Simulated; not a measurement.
**Mg: response to strain**

Mg is deformed so: zz strain of +2 %. What stress and forces result, by LAPW, PAW and all-electron datasets made for the crystal?

Method: DFT PBEsol, scalar-relativistic.

**What is known from experiment.**

Magnesium, hexagonal close-packed (P6₃/mmc)

Q: What is the spacing of the hexagonal planes?
A: STEM fringes in the Mg layers of a Mg/Co multilayer give c/2 = 0.26 ± 0.01 nm, matching bulk Mg [3]. This agrees with the hexagonal close-packed structure but is too coarse to test a computed c.

Q: How stiff is it?
A: Nanoindentation of a diamond-polished polycrystal gives a Young modulus of 38 ± 2 GPa [2], below the usual 45 GPa or so.

Q: How well does it conduct?
A: At room temperature, a film on glass has a resistivity of 5.69 ± 0.06 μΩ cm, above the usual 4.4 μΩ cm or so, probably because of surface oxide or impurities [1]. Phonons and defects supply all of this, so a static, perfect crystal would show none.

Q: What do core-level spectra show?
A: XPS of an argon-sputtered film puts Mg 2p at 48.7 eV [6], a doubtful value about 1 eV below the usual one. In ball-milled Mg(B₃H₈)₂–MgH₂, a small, broad X-ray absorption peak near 1300 eV is assigned to metallic Mg at the surface [5].

Q: How does its deposition compare with sodium's?
A: In tetrahydrofuran, cyclic voltammetry places Mg deposition 0.57 V above that of Na [4], which is not a difference of standard potentials.

Sources

[1] "The highly tunable Mg-Ni-H switchable mirror system" (2005, arXiv:cond-mat/0503147)
[2] "Enhancing Magnesium Bioactivity for Biomedical Applications: Effects of Laser Texturing and Sandblasting on Surface Properties" (2024, doi:10.3390/ma17204978)
[3] "Investigation of the thermal stability of Mg/Co periodic multilayers for EUV applications" (2011, arXiv:1112.1292)
[4] "Magnesium-Sodium Hybrid Battery With High Voltage, Capacity and Cyclability" (2018, doi:10.3389/fchem.2018.00611)
[5] "Thermal Conversion of Unsolvated Mg(B3H8)2 to BH4– in the Presence of MgH2" (2021, doi:10.1021/acsaem.1c00159)
[6] "Destabilized Passivation Layer on Magnesium-Based Intermetallics as Potential Anode Active Materials for Magnesium Ion Batteries" (2019, doi:10.3389/fchem.2019.00007)

This is context; the session makes no direct comparison.

### 1 The structure to begin with

It takes space group P6_3/mmc (No. 194, hexagonal). The conventional cell has a = 3.209 Å, b = 3.209 Å, c = 5.210 Å, α = 90.00°, β = 90.00°, γ = 120.00°. Around Mg (site symmetry -6m2) lie 12 Mg at 3.20 to 3.21 Å.

As a file:

```cif
data_structure
_symmetry_space_group_name_H-M 'P6_3/mmc'
_symmetry_Int_Tables_number 194
_cell_length_a 3.2093
_cell_length_b 3.2093
_cell_length_c 5.2103
_cell_angle_alpha 90.000
_cell_angle_beta 90.000
_cell_angle_gamma 120.000
_cell_volume 46.47
loop_
_atom_site_label
_atom_site_type_symbol
_atom_site_symmetry_multiplicity
_atom_site_Wyckoff_symbol
_atom_site_fract_x
_atom_site_fract_y
_atom_site_fract_z
_atom_site_occupancy
Mg1 Mg 2 c 0.33333 0.66667 0.25000 1
```

The file gives the conventional cell by its symmetry; the runs use the cell typed in the input.

Atoms are numbered in the order of the input: Mg1, Mg2.

### 2 After the deformation

Space group P6_3/mmc before, P6_3/mmc after.

### 3 Full-potential LAPW

input.yaml reads:

```yaml
crystal:
  lattice:
    - [3.2092715325, 0.0, 0.0]
    - [-1.6046357662, 2.7793106748, 0.0]
    - [0.0, 0.0, 5.3145366]
  atoms:
    - { symbol: Mg, position: [0.3333333333, 0.6666666667, 0.25] }
    - { symbol: Mg, position: [0.6666666667, 0.3333333333, 0.75] }
kpoints:
  mp_grid: { grid: [12, 12, 7] }
  band_path:
    path:
      - [0.0, 0.0, 0.0]
      - [0.5, 0.0, 0.0]
      - [0.3333333333, 0.3333333333, 0.0]
      - [0.0, 0.0, 0.0]
      - [0.0, 0.0, 0.5]
      - [0.5, 0.0, 0.5]
      - [0.3333333333, 0.3333333333, 0.5]
      - [0.0, 0.0, 0.5]
      - [0.5, 0.0, 0.5]
    npoints: 5
scf:
  occupations: { method: fermi_dirac, width: 0.08 }
hamiltonian:
  xc: pbesol
  pseudopotentials: { kind: all_electron, lapw: { basis_error: 0.0005 } }
output:
  forces: true
  stress: true
  eigenvalues: true
```

Command:

```bash
$ dft run input.yaml --threads 1 --pin off --max-ram 3072MiB --backend cpu --events-out ev --progress --plain --runs-dir out
```

Standard output:

```text
LAPW: plane waves up to 5.493 Å⁻¹, error target 5.0e-4 eV per atom; small_component_spin mean_spin; Mg in spheres of 1.605 Å, 10 of its electrons in bands, Dirac shells []
Engine: dft
Pseudopotentials: kind: all_electron
Pseudopotential: Mg, LAPW, valence charge 10, Koelling and Harmon's equation, gaussian nucleus
Functional definition: PBEsol
  exchange = pbesol_x
  correlation = pbesol_c
Crystal: 2 atoms, lattice volume = 47.403 Å³
Basis set: ecut = 114.94906520325651 eV, 135 PW (Γ), exchange–correlation at level 2
Bands: 14, of which v1, the nominal top of the filled ones, is band 10 counted from 1 (9 counted from 0)
Symmetry: 24 space group operations
Space group: P63/mmc (ITA 194), of the structure as read, at distance tolerance 3.6e-5 Å
k-points: 76 of 1008
Non-local potential: Mg, projectors of the file, none
Initial density: superposition of atomic densities (chi_scale 0.1, normalization cell)
Initial wavefunctions: plane waves of lowest kinetic energy (no species holds an atomic orbital)
Functional: x = pbesol(κ = 0.804, μ = 0.12345679012345678), c = pbesol(β = 0.046)
iter 1 solved again at ethr=1.07e-4 eV; its pass at ethr=1.00e-1 eV (dr2=2.14e-2 eV) is discarded
SCF iter   1: F=—  HF=-10879.301167 eV  |F-HF|=—  |Δ(HF+E_count)|=         —  Δρ=7.33e-3  dr2=2.15e-2  ethr=1.07e-4  ⟨swp⟩=3.3  Hψ=8062  notcnv=0
preconditioner: auto → none  [metal: Δε(μ)=0.011 eV  Ē_g=6.786 eV  σ=0.080 eV  W_gap=0.04  n_scr=8 (ndim 8)  ℏωp=10.8 eV  f_vac=0.000  D(μ)=0.97/eV (n_scr^D=2)  sad-step TF]
SCF iter   2: F=—  HF=-10879.286020 eV  |F-HF|=—  |Δ(HF+E_count)|=   1.51e-2  Δρ=4.73e-3  dr2=1.01e-2  ethr=1.07e-4  ⟨swp⟩=2.0  Hψ=3039  notcnv=0
iter 3 solved again at ethr=1.22e-6 eV; its pass at ethr=5.04e-5 eV (dr2=2.45e-4 eV) is discarded
SCF iter   3: F=—  HF=-10879.282422 eV  |F-HF|=—  |Δ(HF+E_count)|=   3.60e-3  Δρ=6.59e-4  dr2=2.45e-4  ethr=1.22e-6  ⟨swp⟩=2.0  Hψ=5198  notcnv=0
SCF iter   4: F=—  HF=-10879.282374 eV  |F-HF|=—  |Δ(HF+E_count)|=   4.83e-5  Δρ=1.45e-4  dr2=1.23e-5  ethr=1.22e-6  ⟨swp⟩=2.0  Hψ=3039  notcnv=0
SCF iter   5: F=—  HF=-10879.282370 eV  |F-HF|=—  |Δ(HF+E_count)|=   4.46e-6  Δρ=2.55e-5  dr2=3.76e-7  ethr=6.16e-8  ⟨swp⟩=2.0  Hψ=3039  notcnv=0
SCF iter   6: F=-10879.282370 eV  HF=-10879.282370 eV  |F-HF|=1.26e-9  |Δ(HF+E_count)|=   7.64e-8  Δρ=2.22e-6  dr2=2.77e-9  ethr=1.88e-9  ⟨swp⟩=2.0  Hψ=3039  notcnv=0
SCF 1 converged in 6 iterations: F = -10879.282370 eV  dr2 = 2.77e-9
NSCF: frozen V_eff on 41 k-points
SCF converged after 6 iterations
Free energy (F): -10879.282370 eV
Harris-Foulkes:  -10879.282370 eV  (|F-HF|=1.26e-9)
Internal energy: -10879.262323 eV  (E = F + TS)
E sigma→0 (E₀):  -10879.272346 eV
Entropy (-TS):   -0.020046 eV (-10.023 meV/atom)
Fermi energy:    5.079952 eV
--- Per-component energies (eV) ---
  E_band       = -723.765835
  E_kinetic    = 10889.550171
  E_xc         = -870.368411
  E_electrostatic = -20898.444083  (all electrons and nuclei)
  E_smearing   = -0.020046  (= −TS)
  E_closure    = 0.000000  (closes the sum)
  E_atoms      = -10875.862382  (free atoms, spherical and without spin; not in F)
  Σ components = -10879.282370   (vs F -10879.282370, Δ=0.00e0)
  Basis errors (estimates in eV, not in F): energy 1.4e-4 per atom: plane waves 1.3e-4 (6.4e-5 summed), levels above the bands 2.1e-28, relativity 8.0e-9, radial functions 1.8e-5, core shells 3.9e-14; eigenvalues (radial functions only) 2.8e-6; not estimated: angular momenta, meshes, grids; target (lapw.basis_error) 5.0e-4; muffin-tin radii Mg 1.605 Å
--- Forces (eV/Å), atoms counted from 1 ---
  atom   1  Mg     0.00000000     0.00000000    -0.00000000
  atom   2  Mg     0.00000000    -0.00000000     0.00000000
  max |Σ_I F_I| component: 1.16e-18 eV/Å
--- Stress (GPa, compression-positive) ---
       -1.142638       0.000000      -0.000000
        0.000000      -1.142638       0.000000
       -0.000000       0.000000      -2.921494
  P = ⅓ Tr σ = -1.7356 GPa (-17.356 kbar)
--- Band table (eV; the first three rows and the last of 76) ---
  k-point 0: bands = ["-70.6328", "-70.6305", "-37.5944", "-37.5677", "-37.5677", "-37.5673", "-37.5638", "-37.5638", "-1.6912", "3.3770", "3.6788", "16.0465", "16.0465", "16.1456"]
  k-point 1: bands = ["-70.6327", "-70.6306", "-37.5931", "-37.5686", "-37.5675", "-37.5675", "-37.5640", "-37.5640", "-1.5819", "2.1607", "5.0852", "15.2287", "16.1330", "16.1330"]
  k-point 2: bands = ["-70.6324", "-70.6309", "-37.5893", "-37.5724", "-37.5670", "-37.5670", "-37.5645", "-37.5645", "-1.2550", "1.0013", "6.8148", "13.0043", "16.3797", "16.3797"]
  k-point 75: bands = ["-70.6296", "-70.6296", "-37.5873", "-37.5873", "-37.5825", "-37.5808", "-37.5721", "-37.5721", "5.2888", "5.2888", "5.4778", "6.1823", "6.7595", "6.7595"]
```

It took 4.9 s on 1 thread of Arm Neoverse V2, shared host; peak memory 0.23 GiB.

Result: pressure -1.74 GPa; no gap.

(Part 1 of 2 ends here.)
